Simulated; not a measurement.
# Zr2Au: one candidate structure

Where does Zr2Au go from the start given, AlB2 type (P6/mmm, No. 191)?

Program: an electronic-structure code. Level of theory: DFT PBE, scalar-relativistic, plane waves, PAW. These are calculated values, not measurements.

1 further run of the same task is left out (it didn't finish).

## 1. The system as given

It takes space group P6/mmm (No. 191, hexagonal). Conventional cell: a = 3.996 Å, b = 3.996 Å, c = 4.315 Å, α = 90.00°, β = 90.00°, γ = 120.00°. Zr (site symmetry -6m2) has 3 Zr at 2.31 Å as nearest neighbours. Au (site symmetry 6/mmm) has 12 Zr at 3.16 Å as nearest neighbours.

As a file:

```
Zr Au
1.0
     3.99610    0.00000    0.00000
    -1.99805    3.46072    0.00000
     0.00000    0.00000    4.31472
Zr Au
2 1
Direct
  0.33333 0.66667 0.50000
  0.66667 0.33333 0.50000
  0.00000 0.00000 0.00000
```

This is candidate A: AlB2 type (P6/mmm, No. 191).

## 2. Quick check of gap, pressure and forces (candidate A)

input.yaml

```yaml
crystal:
  lattice:
    - [3.9960966699, 0.0, 0.0]
    - [-1.998048335, 3.4607212322, 0.0]
    - [0.0, 0.0, 4.314722318]
  atoms:
    - { symbol: Zr, position: [0.3333333333, 0.6666666667, 0.5] }
    - { symbol: Zr, position: [0.6666666667, 0.3333333333, 0.5] }
    - { symbol: Au, position: [0.0, 0.0, 0.0] }
basis:
  ecutwfc: 420
kpoints:
  mp_grid: { grid: [6, 6, 4] }
hamiltonian:
  xc: pbe
scf:
  occupations: { method: gaussian, width: 0.1 }
  lower_state_search: "off"
output:
  forces: true
  stress: true
  eigenvalues: true
```

On the command line:

```console
> dft run input.yaml --threads 1 --pin off --max-ram 2560MiB --backend cpu --events-out ev --progress --plain --runs-dir out
```

Output, cut to the lines that bear on the results:

```text
[...]
SCF converged after 7 iterations
Free energy (F): -21512.771144 eV
[...]
E sigma→0 (E₀):  -21512.760406 eV
Entropy (-TS):   -0.021475 eV (-7.158 meV/atom)
Fermi energy:    16.297714 eV
[...]
--- Forces (eV/Å), atoms counted from 1 ---
  atom   1  Zr    -0.00000000     0.00000000     0.00000000
  atom   2  Zr    -0.00000000    -0.00000000     0.00000000
  atom   3  Au     0.00000000     0.00000000     0.00000000
[...]
--- Stress (GPa, compression-positive) ---
       33.752084       0.000000       0.000000
        0.000000      33.752084       0.000000
        0.000000       0.000000     -18.409538
  P = ⅓ Tr σ = 16.3649 GPa (163.649 kbar)
--- Band table (eV; the first three rows and the last of 21) ---
  k-point 0: bands = ["-89.2925", "-40.7694", "-40.6436", "-40.6436", "-32.8987", "-30.9760", "-12.3146", "-12.3146", "-10.5722", "-9.1370", "-8.5476", "-8.5476", "9.8251", "11.2849", "12.0919", "12.0919", "12.2972", "12.2972", "15.9063", "15.9294", "15.9294", "17.1286", "17.1286", [...]
[...]
```

It took 1.4 s on 1 thread of Intel Xeon Platinum 8488C (Sapphire Rapids), shared host; peak memory 0.4 GiB.

From the probe: pressure 16.4 GPa, largest force 0.00 eV/Å, gap on this mesh none (metal). With stress or forces this large, a rough relaxation on a coarse mesh goes ahead of the careful one.

## 3. Coarse relaxation (candidate A)

input.yaml: that of step 2 with these lines changed.

```diff
@@ -22 +22,6 @@
   eigenvalues: true
+relax:
+  adjacent_minimum: "off"
+  f_tol: 0.04
+  max_steps: 70
+  cell: { stress_tol: 0.4 }
```

On the command line:

```console
> dft run input.yaml --threads 1 --pin off --max-ram 2560MiB --backend cpu --events-out ev --progress --plain --runs-dir out
```

Output:

```text
Warning: RAYON_NUM_THREADS=1 ignored (pool sized by the plan → 1); use --threads N
Engine: dft, x86_64-unknown-linux-gnu
Pseudopotentials: kind: paw
Pseudopotential: Zr, paw, valence charge 12, recommended cutoff 420 eV (normal), Zr.paw
Pseudopotential: Au, paw, valence charge 19, recommended cutoff 420 eV (normal), Au.paw
Functional definition: PBE
  parameter kappa = 0.804
  parameter beta = 0.06672455060314922
  exchange = pbe_x(kappa = kappa, mu = beta*pi^2/3)
  correlation = pbe_c(beta = beta)
Crystal: 3 atoms, lattice volume = 59.670 Å³
Basis set: ecut = 420 eV, 1155 PW (Γ), exchange–correlation on 54×54×60 points (8 copies of the dense FFT grid, shifted against one another)
Bands: 26, of which v1, the nominal top of the filled ones, is band 22 counted from 1 (21 counted from 0)
Symmetry: 24 space group operations
Space group: P6/mmm (ITA 191), of the structure as read, at distance tolerance 3.9e-5 Å
k-points: 21 of 144
Non-local potential: Zr, projectors of the file, l = 0: 3, l = 1: 2, l = 2: 2, l = 3: 2
Non-local potential: Au, projectors of the file, l = 0: 3, l = 1: 2, l = 2: 2, l = 3: 1
PAW form: soft (Blöchl's): semilocal exchange-correlation on the pseudo side does not see the compensation charge
PAW one-centre angular grid: Zr, 590 points (default); XC on 64 Gauss nodes
PAW one-centre angular grid: Au, 590 points (default); XC on 64 Gauss nodes
Initial density: superposition of atomic densities (neutral atoms: chi_scale 0, normalization atom), corrected by the library's trained network
Initial wavefunctions: pseudopotential atomic-orbital guess
Functional: x = pbe(κ = 0.804, μ = 0.2195149727645171), c = pbe(β = 0.06672455060314922)
SCF iter   1: F=—  HF=-21512.822385 eV  |F-HF|=—  |Δ(HF+E_count)|=         —  Δρ=1.66e-2  dr2=2.36e-1  ethr=1.77e-3  ⟨swp⟩=5.0  Hψ=1931  notcnv=0
preconditioner: auto → Kerker (q_TF=auto, 2.583 Å⁻¹)  [metal: Δε(μ)=0.011 eV  Ē_g=5.297 eV  σ=0.100 eV  W_gap=0.06  n_scr=20 (ndim 8)  ℏωp=21.0 eV  f_vac=0.000  D(μ)=4.67/eV (n_scr^D=58)]
SCF iter   2: F=—  HF=-21512.787198 eV  |F-HF|=—  |Δ(HF+E_count)|=   3.52e-2  Δρ=8.83e-3  dr2=7.15e-2  ethr=5.48e-4  ⟨swp⟩=1.0  Hψ=714  notcnv=0
SCF iter   3: F=—  HF=-21512.772152 eV  |F-HF|=—  |Δ(HF+E_count)|=   1.50e-2  Δρ=1.89e-3  dr2=4.47e-3  ethr=1.66e-4  ⟨swp⟩=2.5  Hψ=826  notcnv=0  defer=2
SCF iter   4: F=—  HF=-21512.771371 eV  |F-HF|=—  |Δ(HF+E_count)|=   7.81e-4  Δρ=8.16e-4  dr2=6.91e-4  ethr=1.04e-5  ⟨swp⟩=2.4  Hψ=787  notcnv=0  defer=1
SCF iter   5: F=—  HF=-21512.771216 eV  |F-HF|=—  |Δ(HF+E_count)|=   1.54e-4  Δρ=2.71e-4  dr2=5.37e-5  ethr=1.61e-6  ⟨swp⟩=2.0  Hψ=705  notcnv=0  defer=2
SCF iter   6: F=—  HF=-21512.771143 eV  |F-HF|=—  |Δ(HF+E_count)|=   7.37e-5  Δρ=6.06e-5  dr2=1.77e-6  ethr=1.25e-7  ⟨swp⟩=2.0  Hψ=724  notcnv=0  defer=2
SCF iter   7: F=-21512.771144 eV  HF=-21512.771144 eV  |F-HF|=2.72e-9  |Δ(HF+E_count)|=   7.75e-7  Δρ=1.21e-5  dr2=7.20e-8  ethr=2.33e-10  ⟨swp⟩=3.9  Hψ=2270  notcnv=0
SCF 1 converged in 7 iterations: F = -21512.771144 eV  dr2 = 7.20e-8
relax step   1: F+E_penalty+E_count = -21512.77114355 eV  Δ(F+E_penalty+E_count) = +0.000e0 eV  max|allowed force component| = 8.327e-17 eV/Å  Δτ_max = 0.0000 Å  P = +16.365 GPa  Ω = 59.670 Å³  (7 SCF iters, dr2 threshold 1.00e-7 eV, accepted)
Crystal: 3 atoms, lattice volume = 62.633 Å³
Basis set: ecut = 420 eV, 1195 PW (Γ), exchange–correlation on 54×54×60 points (8 copies of the dense FFT grid, shifted against one another)
Initial density: handed on by an earlier stage of this run
Initial wavefunctions: those handed on with the density
iter 1 solved again at ethr=2.23e-3 eV; its pass at ethr=3.10e-3 eV (dr2=9.60e-1 eV) is discarded
SCF iter   1: F=—  HF=-21514.294247 eV  |F-HF|=—  |Δ(HF+E_count)|=         —  Δρ=2.41e-2  dr2=9.63e-1  ethr=2.23e-3  ⟨swp⟩=1.0  Hψ=3122  notcnv=0
preconditioner: auto → Kerker (q_TF=auto, 2.563 Å⁻¹)  [metal: Δε(μ)=0.059 eV  Ē_g=5.353 eV  σ=0.100 eV  W_gap=0.32  n_scr=20 (ndim 8)  ℏωp=20.5 eV  f_vac=0.000  D(μ)=4.82/eV (n_scr^D=58)]
SCF iter   2: F=—  HF=-21514.124305 eV  |F-HF|=—  |Δ(HF+E_count)|=   1.70e-1  Δρ=1.02e-2  dr2=1.50e-1  ethr=2.23e-3  ⟨swp⟩=2.0  Hψ=632  notcnv=0
SCF iter   3: F=—  HF=-21514.090899 eV  |F-HF|=—  |Δ(HF+E_count)|=   3.34e-2  Δρ=3.42e-3  dr2=1.16e-2  ethr=3.50e-4  ⟨swp⟩=1.2  Hψ=733  notcnv=0
SCF iter   4: F=—  HF=-21514.087983 eV  |F-HF|=—  |Δ(HF+E_count)|=   2.92e-3  Δρ=8.27e-4  dr2=6.03e-4  ethr=2.71e-5  ⟨swp⟩=2.0  Hψ=709  notcnv=0
SCF iter   5: F=—  HF=-21514.087913 eV  |F-HF|=—  |Δ(HF+E_count)|=   6.93e-5  Δρ=2.43e-4  dr2=4.98e-5  ethr=1.40e-6  ⟨swp⟩=2.4  Hψ=791  notcnv=0
SCF iter   6: F=—  HF=-21514.087874 eV  |F-HF|=—  |Δ(HF+E_count)|=   3.96e-5  Δρ=5.81e-5  dr2=3.68e-6  ethr=1.16e-7  ⟨swp⟩=2.0  Hψ=712  notcnv=0
SCF iter   7: F=-21514.087874 eV  HF=-21514.087874 eV  |F-HF|=2.15e-8  |Δ(HF+E_count)|=   1.79e-7  Δρ=1.48e-5  dr2=1.79e-7  ethr=6.98e-10  ⟨swp⟩=3.9  Hψ=2186  notcnv=0
SCF 2 converged in 7 iterations: F = -21514.087874 eV  dr2 = 1.79e-7
relax step   2: F+E_penalty+E_count = -21514.08787365 eV  Δ(F+E_penalty+E_count) = -1.317e0 eV  max|allowed force component| = 9.252e-17 eV/Å  Δτ_max = 0.0000 Å  P = +6.532 GPa  Ω = 62.633 Å³  energy of the carried Pulay correction = -1.572e-3 eV  (7 SCF iters, dr2 threshold 3.00e-7 eV, accepted)
Crystal: 3 atoms, lattice volume = 62.736 Å³
Basis set: ecut = 420 eV, 1207 PW (Γ), exchange–correlation on 54×54×60 points (8 copies of the dense FFT grid, shifted against one another)
iter 1 solved again at ethr=3.26e-4 eV; its pass at ethr=3.10e-3 eV (dr2=1.40e-1 eV) is discarded
SCF iter   1: F=—  HF=-21514.905211 eV  |F-HF|=—  |Δ(HF+E_count)|=         —  Δρ=1.12e-2  dr2=1.41e-1  ethr=3.26e-4  ⟨swp⟩=1.0  Hψ=3037  notcnv=0
preconditioner: auto → Kerker (q_TF=auto, 2.562 Å⁻¹)  [metal: Δε(μ)=0.048 eV  Ē_g=5.069 eV  σ=0.100 eV  W_gap=0.26  n_scr=20 (ndim 8)  ℏωp=20.4 eV  f_vac=0.000  D(μ)=5.30/eV (n_scr^D=70)]
SCF iter   2: F=—  HF=-21514.878602 eV  |F-HF|=—  |Δ(HF+E_count)|=   2.66e-2  Δρ=5.57e-3  dr2=3.45e-2  ethr=3.26e-4  ⟨swp⟩=1.1  Hψ=549  notcnv=0
SCF iter   3: F=—  HF=-21514.869387 eV  |F-HF|=—  |Δ(HF+E_count)|=   9.21e-3  Δρ=1.34e-3  dr2=2.17e-3  ethr=8.03e-5  ⟨swp⟩=2.1  Hψ=636  notcnv=0
SCF iter   4: F=—  HF=-21514.868871 eV  |F-HF|=—  |Δ(HF+E_count)|=   5.16e-4  Δρ=5.09e-4  dr2=2.87e-4  ethr=5.04e-6  ⟨swp⟩=2.0  Hψ=747  notcnv=0
SCF iter   5: F=—  HF=-21514.868773 eV  |F-HF|=—  |Δ(HF+E_count)|=   9.80e-5  Δρ=1.53e-4  dr2=2.40e-5  ethr=6.67e-7  ⟨swp⟩=2.0  Hψ=726  notcnv=0
SCF iter   6: F=—  HF=-21514.868769 eV  |F-HF|=—  |Δ(HF+E_count)|=   3.82e-6  Δρ=4.76e-5  dr2=2.20e-6  ethr=5.59e-8  ⟨swp⟩=2.0  Hψ=738  notcnv=0
SCF iter   7: F=-21514.868769 eV  HF=-21514.868769 eV  |F-HF|=3.09e-8  |Δ(HF+E_count)|=   1.09e-7  Δρ=9.73e-6  dr2=6.89e-8  ethr=6.98e-10  ⟨swp⟩=5.6  Hψ=2162  notcnv=0
SCF 3 converged in 7 iterations: F = -21514.868769 eV  dr2 = 6.89e-8
relax step   3: F+E_penalty+E_count = -21514.86876894 eV  Δ(F+E_penalty+E_count) = -7.809e-1 eV  max|allowed force component| = 7.401e-17 eV/Å  Δτ_max = 0.0000 Å  P = +3.627 GPa  Ω = 62.736 Å³  energy of the carried Pulay correction = -2.000e-3 eV  (7 SCF iters, dr2 threshold 3.00e-7 eV, accepted)
[... from here on, the SCF cycles and remarks between the steps are left out ...]
relax step   4: F+E_penalty+E_count = -21515.50826348 eV  Δ(F+E_penalty+E_count) = -6.395e-1 eV  max|allowed force component| = 5.551e-17 eV/Å  Δτ_max = 0.0000 Å  P = +2.428 GPa  Ω = 62.050 Å³  energy of the carried Pulay correction = -2.110e-3 eV  (7 SCF iters, dr2 threshold 3.00e-7 eV, accepted)
relax step   5: F+E_penalty+E_count = -21516.03188518 eV  Δ(F+E_penalty+E_count) = -5.236e-1 eV  max|allowed force component| = 7.401e-17 eV/Å  Δτ_max = 0.0000 Å  P = +2.724 GPa  Ω = 60.957 Å³  energy of the carried Pulay correction = -2.043e-3 eV  (6 SCF iters, dr2 threshold 3.00e-7 eV, accepted)
relax step   6: F+E_penalty+E_count = -21516.50113947 eV  Δ(F+E_penalty+E_count) = -4.693e-1 eV  max|allowed force component| = 2.776e-17 eV/Å  Δτ_max = 0.0000 Å  P = +1.842 GPa  Ω = 60.247 Å³  energy of the carried Pulay correction = -2.155e-3 eV  (7 SCF iters, dr2 threshold 3.00e-7 eV, accepted)
relax step   7: F+E_penalty+E_count = -21516.77752851 eV  Δ(F+E_penalty+E_count) = -2.764e-1 eV  max|allowed force component| = 5.860e-17 eV/Å  Δτ_max = 0.0000 Å  P = +2.152 GPa  Ω = 59.103 Å³  energy of the carried Pulay correction = -2.075e-3 eV  (7 SCF iters, dr2 threshold 3.00e-7 eV, accepted)
relax step   8: F+E_penalty+E_count = -21516.86221244 eV  Δ(F+E_penalty+E_count) = -8.468e-2 eV  max|allowed force component| = 6.476e-17 eV/Å  Δτ_max = 0.0000 Å  P = +2.979 GPa  Ω = 58.085 Å³  energy of the carried Pulay correction = -2.056e-3 eV  (6 SCF iters, dr2 threshold 3.00e-7 eV, accepted)
relax step   9: F+E_penalty+E_count = -21516.83276517 eV  Δ(F+E_penalty+E_count) = +2.945e-2 eV  max|allowed force component| = 1.634e-16 eV/Å  Δτ_max = 0.0000 Å  P = -6.019 GPa  Ω = 62.437 Å³  energy of the carried Pulay correction = -3.696e-3 eV  (7 SCF iters, dr2 threshold 3.00e-7 eV, rejected (line search))
relax step  10: F+E_penalty+E_count = -21516.88702180 eV  Δ(F+E_penalty+E_count) = -2.481e-2 eV  max|allowed force component| = 1.542e-17 eV/Å  Δτ_max = 0.0000 Å  P = +0.103 GPa  Ω = 59.396 Å³  energy of the carried Pulay correction = -2.530e-3 eV  (7 SCF iters, accepted)
relax step  11: F+E_penalty+E_count = -21516.89095958 eV  Δ(F+E_penalty+E_count) = -3.938e-3 eV  max|allowed force component| = 1.573e-16 eV/Å  Δτ_max = 0.0000 Å  P = -0.114 GPa  Ω = 59.591 Å³  energy of the carried Pulay correction = -2.542e-3 eV  (6 SCF iters, dr2 threshold 3.00e-7 eV, accepted)
relax step  12: F+E_penalty+E_count = -21516.89114520 eV  Δ(F+E_penalty+E_count) = -1.856e-4 eV  max|allowed force component| = 8.327e-17 eV/Å  Δτ_max = 0.0000 Å  P = +0.005 GPa  Ω = 59.521 Å³  energy of the carried Pulay correction = -2.525e-3 eV  (6 SCF iters, dr2 threshold 3.00e-7 eV, accepted)
relax step  13: F+E_penalty+E_count = -21516.97446333 eV  Δ(F+E_penalty+E_count) = -8.332e-2 eV  max|allowed force component| = 1.419e-16 eV/Å  Δτ_max = 0.0000 Å  P = +2.071 GPa  Ω = 59.521 Å³  stress off target by 3.10e0 GPa  SCF on the basis re-selected at this cell (its energy is not comparable with the rows above)  (6 SCF iters)
relax step  14: F+E_penalty+E_count = -21516.98877790 eV  Δ(F+E_penalty+E_count) = -1.431e-2 eV  max|allowed force component| = 1.079e-16 eV/Å  Δτ_max = 0.0000 Å  P = +0.598 GPa  Ω = 60.331 Å³  energy of the carried Pulay correction = -1.749e-4 eV  (6 SCF iters, dr2 threshold 3.00e-7 eV, accepted)
relax step  15: F+E_penalty+E_count = -21516.99027363 eV  Δ(F+E_penalty+E_count) = -1.496e-3 eV  max|allowed force component| = 5.551e-17 eV/Å  Δτ_max = 0.0000 Å  P = +0.029 GPa  Ω = 60.661 Å³  energy of the carried Pulay correction = -2.457e-4 eV  (5 SCF iters, dr2 threshold 3.00e-7 eV, accepted)
iter 1 solved again at ethr=1.37e-8 eV; its pass at ethr=3.10e-3 eV (dr2=5.87e-6 eV) is discarded
SCF iter   1: F=—  HF=-21516.990444 eV  |F-HF|=—  |Δ(HF+E_count)|=         —  Δρ=2.00e-4  dr2=7.05e-7  ethr=1.37e-8  ⟨swp⟩=3.6  Hψ=3540  notcnv=0
preconditioner: auto → Kerker (q_TF=auto, 2.576 Å⁻¹)  [metal: Δε(μ)=0.063 eV  Ē_g=4.915 eV  σ=0.100 eV  W_gap=0.34  n_scr=14 (ndim 8)  ℏωp=20.8 eV  f_vac=0.000  D(μ)=4.70/eV (n_scr^D=56)]
SCF iter   2: F=—  HF=-21516.990500 eV  |F-HF|=—  |Δ(HF+E_count)|=   5.56e-5  Δρ=1.02e-4  dr2=1.80e-7  ethr=1.64e-9  ⟨swp⟩=1.0  Hψ=546  notcnv=0
SCF iter   3: F=-21516.990518 eV  HF=-21516.990518 eV  |F-HF|=9.75e-10  |Δ(HF+E_count)|=   1.81e-5  Δρ=1.96e-6  dr2=1.57e-9  ethr=4.47e-12  ⟨swp⟩=3.6  Hψ=2456  notcnv=0
SCF 16 converged in 3 iterations: F = -21516.990518 eV  dr2 = 1.57e-9
relax step  16: F+E_penalty+E_count = -21516.99051792 eV  Δ(F+E_penalty+E_count) = -2.443e-4 eV  max|allowed force component| = 4.934e-17 eV/Å  Δτ_max = 0.0000 Å  P = +0.028 GPa  Ω = 60.661 Å³  stress off target by 1.04e-1 GPa  SCF on the basis re-selected at this cell (its energy is not comparable with the rows above)  (3 SCF iters)
basis re-selected at this cell: Δ(F+E_penalty+E_count) = -2.443e-4 eV, ΔP = -0.001 GPa vs the last step (what re-selecting the basis moved, of the pressure what is left beyond the Pulay correction that the steps carried, after the strain that the cell walked since its last selection, with what the two solves' SCF thresholds leave and, on support functions, any second-order correction that the steps lacked; it is no measure of the basis error at this ecutwfc). This SCF's stress stands 1.04e-1 GPa from its target on what of the cell is left free (relax.cell.stress_tol is 4.00e-1 GPa) and its largest allowed force component is 4.93e-17 eV/Å (relax.f_tol is 4.00e-2 eV/Å): within both
SCF converged after 3 iterations
Free energy (F): -21516.990518 eV
Harris-Foulkes:  -21516.990518 eV  (|F-HF|=9.75e-10)
Internal energy: -21516.967008 eV  (E = F + TS)
E sigma→0 (E₀):  -21516.978763 eV
Entropy (-TS):   -0.023510 eV (-7.837 meV/atom)
Fermi energy:    16.692251 eV
--- Per-component energies (eV) ---
  E_band       = -419.942783
  E_kinetic    = 1271.625927
  E_local      = -3328.401715  (includes V_loc(G=0)·N_el)
  E_nonlocal   = 234.121023
  E_hartree    = 1291.220843
  E_xc         = -552.512543
  E_vxc        = -658.819076  (∫ρ·V_xc dr)
  E_paw        = -15613.844851  (= ΣΔE_a)
  E_vpaw       = -520.911042  (= ΣTr[D̂ρ^β])
  E_aug_tail   = 0.001457  (compensation charges beyond the density's cutoff)
  E_ewald      = -4819.177150
  E_smearing   = -0.023510  (= −TS)
  E_closure    = -0.000000  (closes the sum)
  Σ components = -21516.990518   (vs F -21516.990518, Δ=0.00e0)
--- Forces (eV/Å), atoms counted from 1 ---
  atom   1  Zr     0.00000000    -0.00000000     0.00000000
  atom   2  Zr     0.00000000     0.00000000     0.00000000
  atom   3  Au    -0.00000000    -0.00000000     0.00000000
  max |Σ_I F_I| component: 1.85e-17 eV/Å
--- Stress (GPa, compression-positive) ---
        0.094292       0.000000       0.000000
        0.000000       0.094292       0.000000
        0.000000       0.000000      -0.103904
  P = ⅓ Tr σ = 0.0282 GPa (0.282 kbar)
--- Band table (eV; the first three rows and the last of 21) ---
  k-point 0: bands = ["-89.1494", "-40.5660", "-40.5660", "-40.4543", "-32.3140", "-32.0313", "-10.7858", "-10.7858", "-9.8258", "-9.8258", "-9.7077", "-9.4942", "9.2567", "11.0773", "12.1501", "12.1501", "13.1949", "13.1949", "15.0736", "15.2049", "15.2049", "15.9699", "17.2040", "17.2040", "19.4299", "19.4299"]
  k-point 1: bands = ["-89.1477", "-40.5616", "-40.5616", "-40.5060", "-32.2426", "-31.9645", "-10.7033", "-10.7033", "-10.3365", "-10.0587", "-9.7664", "-9.7664", "10.7352", "11.9606", "11.9606", "12.0350", "12.0350", "12.1356", "16.4425", "16.4425", "16.6502", "16.8012", "16.8012", "18.2261", "18.2261", "18.7493"]
  k-point 2: bands = ["-89.1460", "-40.5574", "-40.5571", "-40.5571", "-32.1698", "-31.8965", "-10.9156", "-10.6191", "-10.6191", "-10.5847", "-9.7061", "-9.7061", "11.3204", "11.3204", "11.6719", "11.6719", "12.5208", "13.9034", "16.1242", "16.1242", "16.6141", "16.9415", "16.9415", "18.2407", "18.2407", "19.2118"]
  k-point 20: bands = ["-89.1460", "-40.5573", "-40.5572", "-40.5572", "-32.0350", "-32.0350", "-10.7502", "-10.7502", "-10.7403", "-10.1679", "-10.1679", "-9.5655", "11.4289", "11.4289", "11.5731", "12.4795", "12.4795", "14.8052", "14.8933", "14.8933", "15.2052", "16.9133", "16.9133", "19.0182", "19.1191", "20.1075"]
--- Relaxed structure (14 steps of the walk, 13 accepted, 2 SCFs on fresh bases) ---
  F+E_penalty+E_count = -21516.99051792 eV   max|allowed force component| = 4.934e-17 eV/Å   (the final SCF, on the basis selected at the relaxed cell)
  cell:  # Å, volume = 60.6613 Å³
    - [4.908261413713988, 3.545690222825048e-11, 0.0]
    - [-2.4541307068877005, 4.250679072673507, 0.0]
    - [0.0, 0.0, 2.907541570525525]
  atoms:
    - { symbol: Zr, position: [0.3333333333333333, 0.6666666666666666, 0.49999999999999994] }
    - { symbol: Zr, position: [0.6666666666666665, 0.3333333333333333, 0.49999999999999994] }
    - { symbol: Au, position: [-7.370253809788394e-35, -6.97571264854606e-35, 0.0] }
```

It took 22 s on 1 thread of Intel Xeon Platinum 8488C (Sapphire Rapids), shared host; peak memory 0.43 GiB.

The steps of the relaxation:

```csv
step,energy from step 1 (eV/cell),largest force component (eV/Å),pressure (GPa),volume (Å³)
1,0.0000,0.0000,16.36,59.67
2,-1.3167,0.0000,6.53,62.63
3,-2.0976,0.0000,3.63,62.74
4,-2.7371,0.0000,2.43,62.05
5,-3.2607,0.0000,2.72,60.96
6,-3.7300,0.0000,1.84,60.25
7,-4.0064,0.0000,2.15,59.10
8,-4.0911,0.0000,2.98,58.09
9,-4.0616,0.0000,-6.02,62.44
10,-4.1159,0.0000,0.10,59.40
11,-4.1198,0.0000,-0.11,59.59
12,-4.1200,0.0000,0.00,59.52
13,-4.2033,0.0000,2.07,59.52
14,-4.2176,0.0000,0.60,60.33
15,-4.2191,0.0000,0.03,60.66
16,-4.2194,0.0000,0.03,60.66
```

Step 1 is the start. Steps 13, 16 each repeat the geometry before them on a plane-wave basis chosen anew, so the energy can jump there without any move. Step 9 was tried and not accepted.

|  | before | after | change |
| --- | --- | --- | --- |
| a (Å) | 3.996 | 4.908 | +22.8 % |
| b (Å) | 3.996 | 4.908 | +22.8 % |
| c (Å) | 4.315 | 2.908 | -32.6 % |
| volume (Å³/atom) | 19.89 | 20.22 | +1.7 % |
| shortest distance (Å) | 2.307 | 2.834 | +22.8 % |
| space group (0.01 Å) | P6/mmm | P6/mmm | same |

Forces and stress were held to the start's 24 operations: a distortion of lower symmetry was not tested.

## 4. Coarse relaxation (candidate A)

input.yaml: that of step 3 with these lines changed.

```diff
@@ -2,5 +2,5 @@
   lattice:
-    - [3.9960966699, 0.0, 0.0]
-    - [-1.998048335, 3.4607212322, 0.0]
-    - [0.0, 0.0, 4.314722318]
+    - [4.9082614137, 0.0, 0.0]
+    - [-2.4541307069, 4.2506790727, 0.0]
+    - [0.0, 0.0, 2.9075415705]
   atoms:
@@ -12,3 +12,3 @@
 kpoints:
-  mp_grid: { grid: [6, 6, 4] }
+  mp_grid: { grid: [6, 6, 6] }
 hamiltonian:
```

On the command line:

```console
> dft run input.yaml --threads 1 --pin off --max-ram 2560MiB --backend cpu --events-out ev --progress --plain --runs-dir out
```

Output, cut to the lines that bear on the results:

```text
Warning: RAYON_NUM_THREADS=1 ignored (pool sized by the plan → 1); use --threads N
[...]
[... 4 set-up lines as earlier in the session ...]
[...]
Crystal: 3 atoms, lattice volume = 60.661 Å³
[...]
  F+E_penalty+E_count = -21516.95527736 eV   max|allowed force component| = 2.159e-17 eV/Å   (the final SCF, on the basis selected at the relaxed cell)
  cell:  # Å, volume = 60.6613 Å³
    - [4.9082614137120535, 2.8867455640759856e-11, 0.0]
    - [-2.4541307068810267, 4.250679072675127, 0.0]
    - [0.0, 0.0, 2.9075415705]
  atoms:
    - { symbol: Zr, position: [0.33333333333333337, 0.6666666666666666, 0.5] }
    - { symbol: Zr, position: [0.6666666666666666, 0.33333333333333337, 0.5] }
    - { symbol: Au, position: [0.0, 0.0, 0.0] }
```

It took 3.8 s on 1 thread of Intel Xeon Platinum 8488C (Sapphire Rapids), shared host; peak memory 0.43 GiB.

The steps of the relaxation:

```
step  energy from step 1 (eV/cell)  largest force component (eV/Å)  pressure (GPa)  volume (Å³)
   1                        0.0000                          0.0000            0.02        60.66
   2                        0.0000                          0.0000            0.02        60.66
```

Step 1 is the start. Step 2 repeats the geometry before it on a plane-wave basis chosen anew for that cell, so its energy need not be comparable with the rows above.

|  | before | after | change |
| --- | --- | --- | --- |
| a (Å) | 4.908 | 4.908 | 0.0 % |
| b (Å) | 4.908 | 4.908 | 0.0 % |
| c (Å) | 2.908 | 2.908 | 0.0 % |
| volume (Å³/atom) | 20.22 | 20.22 | 0.0 % |
| shortest distance (Å) | 2.834 | 2.834 | 0.0 % |
| space group (0.01 Å) | P6/mmm | P6/mmm | same |

The run keeps the 24 symmetry operations of the start, so it could not have lowered the symmetry.

[end of part 1 of 3]
